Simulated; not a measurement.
Wanted: the native input for a run.

```
Task                : single point
Functional          : PBE
Potentials or basis : built-in PAW earlier set
Cutoff              : 590 eV (not typed: the program's choice for these potentials)
k mesh              : 10 × 10 × 10
Occupations         : fermi-dirac, width 0.05 eV
Spin                : no spin polarisation
```

Crystal: PmS.

```
CELL_PARAMETERS angstrom
-1.97252 1.97252 10.62931
1.97252 -1.97252 10.62931
1.97252 1.97252 -10.62931
ATOMIC_POSITIONS crystal
Pm 0.69511 0.69511 0.00000
Pm 0.30489 0.30489 0.00000
S 0.82944 0.82944 0.00000
S 0.17056 0.17056 0.00000
```

The cell comes from a database or a generator and needn't be the stable form of this composition.

The input as run:

input.yaml

```yaml
crystal:
  lattice:
    - [-1.972516, 1.972516, 10.629314]
    - [1.972516, -1.972516, 10.629314]
    - [1.972516, 1.972516, -10.629314]
  atoms:
    - { symbol: Pm, position: [0.695113, 0.695113, 0.0] }
    - { symbol: Pm, position: [0.304887, 0.304887, 0.0] }
    - { symbol: S, position: [0.829445, 0.829445, 0.0] }
    - { symbol: S, position: [0.170555, 0.170555, 0.0] }
hamiltonian:
  xc: pbe
  pseudopotentials: { kind: paw }
kpoints:
  mp_grid: { grid: [10, 10, 10] }
scf:
  occupations: { method: fermi_dirac, width: 0.05 }
output:
  forces: true
  stress: true
  eigenvalues: true
```

Potentials or basis: built-in PAW earlier set.

The run is started by

```console
$ dft run input.yaml --threads 2 --pin off --max-ram 5632MiB --backend cpu --events-out ev --progress --plain --runs-dir out
```

It gave:

- Pressure: -1.4 GPa
- Largest force: 0.601 eV/Å
- Band gap on the k mesh: none (metal or under the smearing width)

Caveat: without U or exact exchange the f levels are misplaced, which can close gaps and shift moments and volumes.

It took 36 s on 2 threads of Arm Neoverse V2, on a shared host, peak memory 1.3 GiB.
